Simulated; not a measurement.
Si under changes of volume

One of the cells (20.165 Å³/atom); the others are scaled copies at fixed shape and fractional positions:

```
CELL_PARAMETERS angstrom
0.00000 2.72185 2.72185
2.72185 0.00000 2.72185
2.72185 2.72185 0.00000
ATOMIC_POSITIONS crystal
Si 0.50000 0.50000 0.50000
Si 0.75000 0.75000 0.75000
```

```yaml
Program: an electronic-structure code
Functional: HSE06
Potentials_or_basis: built-in PAW
Cutoff: "420 eV (not typed: the program's choice for these potentials)"
k_mesh: 6 × 6 × 6
Occupations: fermi-dirac, width 0.05 eV
Spin: no spin polarisation
```

```csv
volume (Å³/atom),energy over the lowest point (meV/atom),pressure (GPa),gap on the mesh (eV)
18.955,23.44,6.7,1.17
19.358,9.77,4.2,1.21
19.761,2.13,1.9,1.25
20.165,0.00,-0.2,1.29
20.568,?,?,?
20.971,10.00,-3.7,1.36
21.375,21.23,-5.2,1.38
```

Task: What does the run at 20.568 Å³/atom give?

Result: Energy over the lowest point 2.77 meV/atom; pressure -2.0 GPa; gap on the mesh 1.33 eV.

Worked out: A Birch-Murnaghan fit of order 3 (a polynomial in V^(-2/3)) to the other rows has its minimum at 20.13 Å³/atom with B0 = V·E''(V) = 98 GPa and B' = 4.2. It gives 2.78 meV/atom at 20.568 Å³/atom, against the run's 2.77, and -dE/dV = -2.0 GPa, against -2.0. A straight line through the other rows of the gap, of slope 1.78 eV per unit of ln V, gives 1.32 eV, against the run's 1.33.

Energies are extrapolated to zero smearing.

Caveats: the PAW data sets come from PBE, with cores solved anew for the run's functional, which leaves a small shift of forces and pressure; the thresholds are loose for stress.

A mesh can miss the band edges.

Cost: 7 timed runs behind this (HSE06 single point; inputs of 2 atoms) needed 9.3 to 13 s of wall time each (median 11 s), on one NVIDIA H100 GPU, with 2 threads of AMD EPYC 7R13 (Zen 3). The hosts were shared, so the times are rough. The program was a development build.
